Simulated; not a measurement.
# CH₆BFOSi: trial inputs and their diagnosis

Aim: try 3 inputs for CH₆BFOSi as typed, read how each ends, and find what has to change.

Method: the settings change from run to run; program: unnamed code, Gaussian basis.

## (1) The relaxed structure

An earlier PBE0-D4 in a triple-zeta def2 set relaxation fixed the geometry.

SMILES `CB(F)O[SiH3]`, 11 atoms, charge 0, spin multiplicity 1.

Atoms are counted from 1 here; the program's logs count them from 0.

Bond lengths: C1–B2 1.559 Å, C1–H6 1.094 Å, C1–H7 1.094 Å, C1–H8 1.089 Å, B2–F3 1.342 Å, B2–O4 1.351 Å, O4–Si5 1.659 Å, Si5–H9 1.484 Å, Si5–H10 1.481 Å, Si5–H11 1.484 Å. Angles: B2–C1–H6 110.2°, B2–C1–H7 110.2°, B2–C1–H8 112.7°, H6–C1–H7 106.0°, H6–C1–H8 108.8°, H7–C1–H8 108.8°, C1–B2–F3 119.1°, C1–B2–O4 123.2°, F3–B2–O4 117.6°, B2–O4–Si5 131.9°, O4–Si5–H9 110.2°, O4–Si5–H10 106.4°, O4–Si5–H11 110.2°, H9–Si5–H10 110.0°, H9–Si5–H11 109.9°, H10–Si5–H11 110.0°.

## (2) Try 1

Contents of in.yaml:

```yaml
crystal:
  periodic: [false, false, false]
  atoms:
    - {symbol: C, position_ang: [-3.058118, -0.459339, 2.392995]}
    - {symbol: B, position_ang: [-0.397800, 0.035328, 1.226484]}
    - {symbol: F, position_ang: [1.524046, 0.667326, 2.757195]}
    - {symbol: O, position_ang: [0.088749, -0.139328, -1.273962]}
    - {symbol: Si, position_ang: [2.716256, 0.291123, -2.928622]}
    - {symbol: H, position_ang: [-3.705607, 1.208981, 3.429007]}
    - {symbol: H, position_ang: [-2.954807, -1.987191, 3.782731]}
    - {symbol: H, position_ang: [-4.468638, -0.948226, 0.975666]}
    - {symbol: H, position_ang: [3.634376, 2.922340, -2.622848]}
    - {symbol: H, position_ang: [2.051007, -0.186182, -5.604277]}
    - {symbol: H, position_ang: [4.694126, -1.512546, -2.095250]}
basis:
  gaussian: {orbitals: def2-mTZVPP}
magnetization: {spin_polarized: true, initial_magnetization: 2}
hamiltonian: {xc: {name: PBE0-DH}}
accuracy: high
output: {forces: true}
```

The run is started by

```console
dft run in.yaml --threads 4 --pin off --events-out ev --progress --plain --max-ram 10444MiB
```

The program printed:

```text
Functional definition: PBE0-DH
  name "PBE0-DH"
  cite "Brémond & Adamo, J. Chem. Phys. 135, 024106 (2011) doi:10.1063/1.3604569"
  cite "Perdew, Burke & Ernzerhof, Phys. Rev. Lett. 77, 3865 (1996) doi:10.1103/PhysRevLett.77.3865"
  parameter a = 1/2
  parameter c = 1/8
  exchange = (1 - a)*pbe_x + a*exact_x
  correlation = (1 - c)*pbe_c + c*(mp2_os + mp2_ss)
2735 factors; integrals over basis functions are off by at most 3.3e-7 eV
mean field evaluation 1: about -14373.7718 eV, gradient 6.5e1 eV
mean field evaluation 2: about -14373.7865 eV, gradient 6.5e1 eV
mean field evaluation 4: about -14334.9999 eV, gradient 1.2e2 eV
mean field evaluation 8: about -14403.4970 eV, gradient 6.4e0 eV
mean field evaluation 16: about -14404.3807 eV, gradient 2.1e0 eV
mean field evaluation 32: about -14405.6774 eV, gradient 1.5e-8 eV
mean field evaluation 64: about -14404.7091 eV, gradient 6.8e-1 eV
mean field evaluation 96: about -14405.8414 eV, gradient 1.4e-7 eV
mean field evaluation 128: about -14405.5311 eV, gradient 4.3e-4 eV
mean field evaluation 160: about -14405.8388 eV, gradient 5.5e-2 eV
mean field evaluation 192: about -14405.8370 eV, gradient 3.6e-1 eV
mean field evaluation 224: about -14392.7516 eV, gradient 1.5e1 eV
mean field -14405.84142323 eV, -529.4049076737 hartree, gradient 2.5e-8 eV, S^2 6.010789; 9 other end points of the search recorded, 0 dependent functions left out
9 core orbitals not correlated: weight in the atoms' cores, before any rotation towards them, 1.000 or more for the frozen orbitals, at most 0.000 for the correlated occupied ones
reference -14405.84142638 eV, -529.4049077894 hartree; 16, 14 occupied and 118, 120 virtual orbitals, 2735 factors
second order -18.79831928 eV of doubles, -0.00000000 eV of singles
the calculation of the forces begins
Error: SIGTERM received: run cancelled behind 246 evaluations of the mean field
```

Wall time 91 s (4 threads of Arm Neoverse V1, shared host).

Diagnosis: The run hit its time limit. The coordinates are in bohr but typed as ångström. The shortest distance is 2.06 Å (C1–H8), against 1.09 Å in the relaxed molecule. It also asks for charge 0 and multiplicity 3, another species or state than the molecule above. To mend it, take the coordinates from the file in ångström, and set charge and spin to those of the species named.

## (3) Try 2

Contents of in.yaml:

```yaml
crystal:
  periodic: [false, false, false]
  atoms:
    - {symbol: C, position_ang: [-1.618286, -0.243072, 1.266318]}
    - {symbol: B, position_ang: [-0.210507, 0.018695, 0.649027]}
    - {symbol: F, position_ang: [0.806490, 0.353134, 1.459044]}
    - {symbol: O, position_ang: [0.046964, -0.073729, -0.674151]}
    - {symbol: Si, position_ang: [1.437380, 0.154056, -1.549760]}
    - {symbol: H, position_ang: [-1.960922, 0.639765, 1.814552]}
    - {symbol: H, position_ang: [-1.563616, -1.051576, 2.001734]}
    - {symbol: H, position_ang: [-2.364700, -0.501780, 0.516300]}
    - {symbol: H, position_ang: [1.923228, 1.546435, -1.387951]}
    - {symbol: H, position_ang: [1.085346, -0.098523, -2.965655]}
    - {symbol: H, position_ang: [2.484023, -0.800404, -1.108758]}
basis:
  gaussian: {orbitals: def2-SVPD}
magnetization: {spin_polarized: true, initial_magnetization: 8}
hamiltonian: {xc: {name: B97M-V}}
```

Same command.

The program printed, shortened:

```text
Functional definition: B97M-V
  name "B97M-V"
  cite "Mardirossian & Head-Gordon, J. Chem. Phys. 142, 074111 (2015) doi:10.1063/1.4907719"
  cite "Becke, J. Chem. Phys. 107, 8554 (1997) doi:10.1063/1.475007"
  cite "Vydrov & Van Voorhis, J. Chem. Phys. 133, 244103 (2010) doi:10.1063/1.3521275"
  # Of w^i u^j: cxij and so on, Table III.
[...]
  gx(w, u) = cx00 + cx01*u + cx02*u^2 + (cx10 + cx11*u)*w
  gss(w, u) = css00 + css02*u^2 + css10*w + (css32*w^3 + css42*w^4)*u^2
  gos(w, u) = cos00 + cos01*u + cos03*u^3 + cos10*w + cos32*w^3*u^2
[...]
      + integral(e_c_pw_mod_opposite_spin*gos(b97_w_opposite, b97_u_opposite)) + vv10(b, c)
1310 factors; their error is unknown
[...]
mean field -14413.69092078 eV, -529.6933713880 hartree, gradient 9.4e-6 eV, S^2 20.009410; 10 other end points of the search recorded, 0 dependent functions left out
reference -14413.69100656 eV, -529.6933745405 hartree; 28, 20 occupied and 130, 138 virtual orbitals, 1310 factors
Total energy: -14413.69100656 eV, -529.6933745405 hartree
```

It took 82 s on 4 threads of Arm Neoverse V1, shared host; peak memory 0.67 GiB.

Diagnosis: The run converged, but a converged run isn't a right one. The spin is set far too high for this molecule. It asks for 8 unpaired electrons; the ground state has 0. Its energy belongs to an excited spin state, not the ground state. Cure: set initial_magnetization back to that of the ground state.

## (4) Try 3

Contents of in.yaml:

```yaml
crystal:
  periodic: [false, false, false]
  atoms:
    - {symbol: C, position_ang: [-1.618286, -0.243072, 1.266318]}
    - {symbol: B, position_ang: [-0.210507, 0.018695, 0.649027]}
    - {symbol: F, position_ang: [0.806490, 0.353134, 1.459044]}
    - {symbol: O, position_ang: [0.046964, -0.073729, -0.674151]}
    - {symbol: Si, position_ang: [1.437380, 0.154056, -1.549760]}
    - {symbol: H, position_ang: [-1.960922, 0.639765, 1.814552]}
    - {symbol: H, position_ang: [-1.563616, -1.051576, 2.001734]}
    - {symbol: H, position_ang: [-2.364700, -0.501780, 0.516300]}
    - {symbol: H, position_ang: [1.923228, 1.546435, -1.387951]}
    - {symbol: H, position_ang: [1.085346, -0.098523, -2.965655]}
    - {symbol: H, position_ang: [2.484023, -0.800404, -1.108758]}
basis:
  gaussian: {orbitals: def2-mTZVPP}
total_charge: -3
magnetization: {spin_polarized: true, initial_magnetization: 1}
hamiltonian: {xc: {name: wB97}}
output: {forces: true}
```

Launched as before.

The program printed, shortened:

```text
Functional definition: wB97
  name "wB97"
  cite "Chai & Head-Gordon, J. Chem. Phys. 128, 084106 (2008) doi:10.1063/1.2834918"
  cite "Becke, J. Chem. Phys. 107, 8554 (1997) doi:10.1063/1.475007"
[...]
  # The coefficients of nought are those of the uniform gas.
[...]
      + integral(e_c_pw_opposite_spin*poly(b97_u_opposite, 1, cos1, cos2, cos3, cos4))
1253 factors; their error is unknown
489 factors; integrals over basis functions are off by at most 2.1e-5 eV
[...]
a density is far from that of the atoms, so the factors are made again for it
1398 factors; integrals over basis functions are off by at most 1.4e-3 eV
505 factors; integrals over basis functions are off by at most 1.8e-5 eV
[...]
mean field -14439.90806984 eV, -530.6568338454 hartree, gradient 2.8e-8 eV, S^2 0.770551; 0 other end points of the search recorded, 0 dependent functions left out
[...]
Atom 1 at    -0.210507     0.018695     0.649027 Å, force    -2.201542    -0.569465    -0.457322 eV/Å
Atom 2 at     0.806490     0.353134     1.459044 Å, force     0.847359     0.318013     1.033492 eV/Å
Atom 3 at     0.046964    -0.073729    -0.674151 Å, force    -1.156533    -0.200369     0.641165 eV/Å
Atom 4 at     1.437380     0.154056    -1.549760 Å, force     2.198779     0.371716    -1.272236 eV/Å
Atom 5 at    -1.960922     0.639765     1.814552 Å, force     0.091555     0.462813     0.136877 eV/Å
Atom 6 at    -1.563616    -1.051576     2.001734 Å, force     0.282802    -0.340944     0.230142 eV/Å
Atom 7 at    -2.364700    -0.501780     0.516300 Å, force    -0.244469    -0.097281    -0.364472 eV/Å
Atom 8 at     1.923228     1.546435    -1.387951 Å, force    -0.122042     0.112521     0.080325 eV/Å
Atom 9 at     1.085346    -0.098523    -2.965655 Å, force    -0.284066    -0.081567    -0.119025 eV/Å
Atom 10 at     2.484023    -0.800404    -1.108758 Å, force    -0.062294    -0.133589     0.109060 eV/Å
Dipole moment:     0.122783     0.032235     0.038043 e Å
```

Run time: 57 s. Hardware: 4 threads of Arm Neoverse V1, shared host; peak memory 0.56 GiB.

**Diagnosis.** The run converged, but a converged run isn't a right one. The charge is far from anything that the molecule holds. The typed spin has to follow the charge. It asks for charge -3; the species has 0. Its energy belongs to another ion. Cure: type the charge that the molecule really has.

## (5) Summary

| try | level | ended | cause | time |
| --- | --- | --- | --- | --- |
| 1 | PBE0-DH/def2-mTZVPP | timeout | the coordinates are in bohr but typed as ångström | 91 s |
| 2 | B97M-V/def2-SVPD | converged | the spin is set far too high for this molecule | 82 s |
| 3 | wB97/def2-mTZVPP | converged | the charge is far from anything that the molecule holds | 57 s |

In words: 1 timeout, 2 converged. The dangerous case is the input that converges on a wrong geometry, charge, spin, basis or grid: often only a look at the input shows it.

A small anion of this charge may not be bound in the gas phase; the finite basis can hold electrons that would leave.
